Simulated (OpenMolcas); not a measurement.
# At⁵⁺: CASSCF and CASPT2 terms and fine-structure levels, part 2 of 3

Wanted: the level scheme of At⁵⁺ from active-space wave functions, then second-order correlation under several settings.

OpenMolcas 26.06; ANO-RCC-VQZP, DKH2, active space 2 electrons in 8 orbitals (6s 6p 7s 7p), orbitals: per spin and parity. The steps go on from the part before.

### 9 CASPT2: IPEA 0.25, imaginary shift 0.1 (closed shells correlated: 5d)

a.inp reads:

```
>>> COPY JOB001 $Project.JobIph
&CASPT2
Multistate=3 1 2 3
Frozen=15 19
IPEA=0.25
Imaginary=0.1
MaxIter=60
WThr=0.0 0.3 0.05
PrWF=0.5
NoMix
>>> COPY JOB002 $Project.JobIph
&CASPT2
Multistate=7 1 2 3 4 5 6 7
Frozen=15 19
IPEA=0.25
Imaginary=0.1
MaxIter=60
WThr=0.0 0.3 0.05
PrWF=0.5
NoMix
>>> COPY JOB003 $Project.JobIph
&CASPT2
Multistate=3 1 2 3
Frozen=15 19
IPEA=0.25
Imaginary=0.1
MaxIter=60
WThr=0.0 0.3 0.05
PrWF=0.5
NoMix
>>> COPY JOB004 $Project.JobIph
&CASPT2
Multistate=3 1 2 3
Frozen=15 19
IPEA=0.25
Imaginary=0.1
MaxIter=60
WThr=0.0 0.3 0.05
PrWF=0.5
NoMix
```

Output:

```text
Orbital specifications:
      -----------------------

      Symmetry species                           1   2
                                                ag  au
      Frozen orbitals                           15  19
      Inactive orbitals                          5   0
      Active orbitals                            2   6
      Secondary orbitals                        44  27
      Deleted orbitals                           0   0
      Number of basis functions                 66  52
Type of calculation                        MS-CASPT2
      Fock operator                              state-specific
      IPEA shift                                 0.25
      Real shift                                 0.00
      Imaginary shift                            0.10
      The input orbitals will be transformed to quasi-canonical
Reference energy:      -22839.2256371841
      E2 (Non-variational):      -0.4139731048
      Shift correction:          -0.0001301222
      E2 (Variational):          -0.4141032270
      Total energy:          -22839.6397404111
      Residual norm:              0.0000001694
      Reference weight:           0.94036
      Contributions to the CASPT2 correlation energy
      Active & Virtual Only:         -0.0047763877
      One Inactive Excited:          -0.1042133786
      Two Inactive Excited:          -0.3049833385
Reference energy:      -22839.2256371841
      E2 (Non-variational):      -0.4139029237
      Shift correction:          -0.0001295255
      E2 (Variational):          -0.4140324492
      Total energy:          -22839.6396696333
      Residual norm:              0.0000001646
      Reference weight:           0.94043
      Contributions to the CASPT2 correlation energy
      Active & Virtual Only:         -0.0047062096
      One Inactive Excited:          -0.1042133757
      Two Inactive Excited:          -0.3049833384
::    CASPT2 Root  1     Total energy: -22839.63974041
::    CASPT2 Root  2     Total energy: -22839.63966963
::    CASPT2 Root  3     Total energy: -22839.63974050
::    MS-CASPT2 Root  1     Total energy: -22839.63974050
::    MS-CASPT2 Root  2     Total energy: -22839.63974041
::    MS-CASPT2 Root  3     Total energy: -22839.63966963
Orbital specifications:
      -----------------------

      Symmetry species                           1   2
                                                ag  au
      Frozen orbitals                           15  19
      Inactive orbitals                          5   0
      Active orbitals                            2   6
      Secondary orbitals                        44  27
      Deleted orbitals                           0   0
      Number of basis functions                 66  52
Type of calculation                        MS-CASPT2
      Fock operator                              state-specific
      IPEA shift                                 0.25
      Real shift                                 0.00
      Imaginary shift                            0.10
      The input orbitals will be transformed to quasi-canonical
Reference energy:      -22840.3950210454
      E2 (Non-variational):      -0.4234723242
      Shift correction:          -0.0000972681
      E2 (Variational):          -0.4235695923
      Total energy:          -22840.8185906377
      Residual norm:              0.0000001509
      Reference weight:           0.94428
      Contributions to the CASPT2 correlation energy
      Active & Virtual Only:         -0.0029381055
      One Inactive Excited:          -0.1166212836
      Two Inactive Excited:          -0.3039129351
Reference energy:      -22839.1697996031
      E2 (Non-variational):      -0.4637796100
      Shift correction:          -0.0023125741
      E2 (Variational):          -0.4660921841
      Total energy:          -22839.6358917872
      Residual norm:              0.0000001888
      Reference weight:           0.86595
      Contributions to the CASPT2 correlation energy
      Active & Virtual Only:         -0.0533510325
      One Inactive Excited:          -0.1054706874
      Two Inactive Excited:          -0.3049578901
::    CASPT2 Root  1     Total energy: -22840.81859064
::    CASPT2 Root  2     Total energy: -22839.63589179
::    CASPT2 Root  3     Total energy: -22839.63581809
::    CASPT2 Root  4     Total energy: -22839.63684617
::    CASPT2 Root  5     Total energy: -22839.63564903
::    CASPT2 Root  6     Total energy: -22839.63564903
::    CASPT2 Root  7     Total energy: -22839.52757338
::    MS-CASPT2 Root  1     Total energy: -22840.82189774
::    MS-CASPT2 Root  2     Total energy: -22839.63684617
::    MS-CASPT2 Root  3     Total energy: -22839.63590340
::    MS-CASPT2 Root  4     Total energy: -22839.63581809
::    MS-CASPT2 Root  5     Total energy: -22839.63564903
::    MS-CASPT2 Root  6     Total energy: -22839.63564903
::    MS-CASPT2 Root  7     Total energy: -22839.52425467
Orbital specifications:
      -----------------------

      Symmetry species                           1   2
                                                ag  au
      Frozen orbitals                           15  19
      Inactive orbitals                          5   0
      Active orbitals                            2   6
      Secondary orbitals                        44  27
      Deleted orbitals                           0   0
      Number of basis functions                 66  52
Type of calculation                        MS-CASPT2
      Fock operator                              state-specific
      IPEA shift                                 0.25
      Real shift                                 0.00
      Imaginary shift                            0.10
      The input orbitals will be transformed to quasi-canonical
Reference energy:      -22839.8790839699
      E2 (Non-variational):      -0.3981719134
      Shift correction:          -0.0000980491
      E2 (Variational):          -0.3982699625
      Total energy:          -22840.2773539324
      Residual norm:              0.0000007448
      Reference weight:           0.94739
      Contributions to the CASPT2 correlation energy
      Active & Virtual Only:         -0.0037960168
      One Inactive Excited:          -0.0902110432
      Two Inactive Excited:          -0.3041648534
Reference energy:      -22839.8790839671
      E2 (Non-variational):      -0.3981719130
      Shift correction:          -0.0000980491
      E2 (Variational):          -0.3982699621
      Total energy:          -22840.2773539292
      Residual norm:              0.0000007448
      Reference weight:           0.94739
      Contributions to the CASPT2 correlation energy
      Active & Virtual Only:         -0.0037960164
      One Inactive Excited:          -0.0902110431
      Two Inactive Excited:          -0.3041648535
::    CASPT2 Root  1     Total energy: -22840.27735393
::    CASPT2 Root  2     Total energy: -22840.27735393
::    CASPT2 Root  3     Total energy: -22840.27735393
::    MS-CASPT2 Root  1     Total energy: -22840.27735393
::    MS-CASPT2 Root  2     Total energy: -22840.27735393
::    MS-CASPT2 Root  3     Total energy: -22840.27735393
Orbital specifications:
      -----------------------

      Symmetry species                           1   2
                                                ag  au
      Frozen orbitals                           15  19
      Inactive orbitals                          5   0
      Active orbitals                            2   6
      Secondary orbitals                        44  27
      Deleted orbitals                           0   0
      Number of basis functions                 66  52
Type of calculation                        MS-CASPT2
      Fock operator                              state-specific
      IPEA shift                                 0.25
      Real shift                                 0.00
      Imaginary shift                            0.10
      The input orbitals will be transformed to quasi-canonical
Reference energy:      -22839.6888845876
      E2 (Non-variational):      -0.4731193426
      Shift correction:          -0.0002108620
      E2 (Variational):          -0.4733302046
      Total energy:          -22840.1622147922
      Residual norm:              0.0000004448
      Reference weight:           0.92383
      Contributions to the CASPT2 correlation energy
      Active & Virtual Only:         -0.0260910584
      One Inactive Excited:          -0.1428849226
      Two Inactive Excited:          -0.3041433616
Reference energy:      -22839.6888845848
      E2 (Non-variational):      -0.4731193432
      Shift correction:          -0.0002108620
      E2 (Variational):          -0.4733302052
      Total energy:          -22840.1622147900
      Residual norm:              0.0000004448
      Reference weight:           0.92383
      Contributions to the CASPT2 correlation energy
      Active & Virtual Only:         -0.0260910592
      One Inactive Excited:          -0.1428849224
      Two Inactive Excited:          -0.3041433616
::    CASPT2 Root  1     Total energy: -22840.16221479
::    CASPT2 Root  2     Total energy: -22840.16221479
::    CASPT2 Root  3     Total energy: -22840.16221479
::    MS-CASPT2 Root  1     Total energy: -22840.16221479
::    MS-CASPT2 Root  2     Total energy: -22840.16221479
::    MS-CASPT2 Root  3     Total energy: -22840.16221479
```

This run took 12 s in all on 1 thread, shared host.

SS-CASPT2: lowest energy less the reference's lowest, -0.4236 hartree; reference weights 0.863 to 0.947, a spread that points to intruder states, a small active space or orbitals unfit for some roots. These are the single-state energies of the run (the lines without MS-).

Spin-free terms, from the roots grouped by L:

| configuration | term | E (eV) | spread (cm-1) |
| --- | --- | --- | --- |
| 6s2 | 1S | 0.0000 | 0 |
| 6s 6p | 3P* | 14.728 | 0 |
| 6s 6p | 1P* | 17.861 | 0 |

Levels with spin-orbit coupling, from the RASSI matrix with the averaged CASPT2 term energies on its diagonal:

| Configuration | Term | J | E (eV) | g | Leading % |
| --- | --- | --- | --- | --- | --- |
| 6s2 | 1S | 0 | 0.0000 |  | 100 |
| 6s 6p | 3P* | 0 | 11.959 |  | 100 |
| 6s 6p | 3P* | 1 | 12.696 | 1.445 | 89 |
| 6s 6p | 3P* | 2 | 16.131 | 1.501 | 100 |
| 6s 6p | 1P* | 1 | 18.528 | 1.056 | 89 |
| 6p2 | 3P | 0 | 28.012 |  | 83 |
| 6p2 | 3P | 1 | 30.755 | 1.501 | 100 |
| 6p2 | 1D | 2 | 30.808 | 1.173 | 65 |

(Continued in part 3 of 3.)
